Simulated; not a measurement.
CrN:

```
Cr N
1.0
     1.50458    0.86867    2.28013
    -1.50458    0.86867    2.28013
     0.00000   -1.73733    2.28013
Cr N
1 1
Direct
  0.00000 0.00000 0.00000
  0.50000 0.50000 0.50000
```

The cell is a database's computed one.

Alike in all runs: program unnamed; functional PBE; potentials or basis built-in PAW; cutoff 420 eV (not typed: the program's choice for these potentials); k mesh 9 × 9 × 9; occupations fermi-dirac, width 0.05 eV.

Starts and where they ended:

```tsv
start	free energy over the lowest (meV/atom)	net moment (μB)	site or absolute moments (μB)	gap
collinear spin, ferromagnetic start of up to 0.8 μB; fixed moment 0.8	107.9	0.80	Cr +0.76; N -0.06	-
collinear spin, ferromagnetic start of up to 4.5 μB; fixed moment 4.5	1717.2	4.50	Cr +2.99; N +0.72	-
collinear spin, ferromagnetic start of up to 3 μB; fixed moment 3	70.3	3.00	Cr +2.46; N +0.05	-
collinear spin, ferromagnetic start of up to 6 μB; fixed moment 6	4225.6	6.00	Cr +3.49; N +1.37	-
collinear spin, ferromagnetic start of up to 3.8 μB; fixed moment 3.8	795.5	3.80	Cr +2.74; N +0.42	-
collinear spin, ferromagnetic start of up to 2.2 μB; fixed moment 2.2	0.0	2.20	Cr +1.93; N -0.04	-
collinear spin, ferromagnetic start of up to 1.5 μB; fixed moment 1.5	48.6	1.50	Cr +1.37; N -0.07	-
collinear spin, program default start; fixed moment 0	143.1	0.00	-	-
```

All polarised runs hold their moment fixed, so the table maps the energy against it. A still lower state may exist.

Caveats: the total moment is fixed, so each spin has its own Fermi level; a cell with one magnetic atom can't hold antiferromagnetic order, which such compounds often take (some runs).

Run times: 8 timed runs behind this (PBE single point; inputs of 2 atoms) took 1.2 to 2.5 s of wall time each (median 1.7 s), on 2 threads of Arm Neoverse V2. Launch command: `dft run input.yaml --threads 2 --pin off --max-ram 5632MiB --backend cpu --events-out ev --progress --plain --runs-dir out`. The hosts were shared, so the times are rough. The program was a development build.
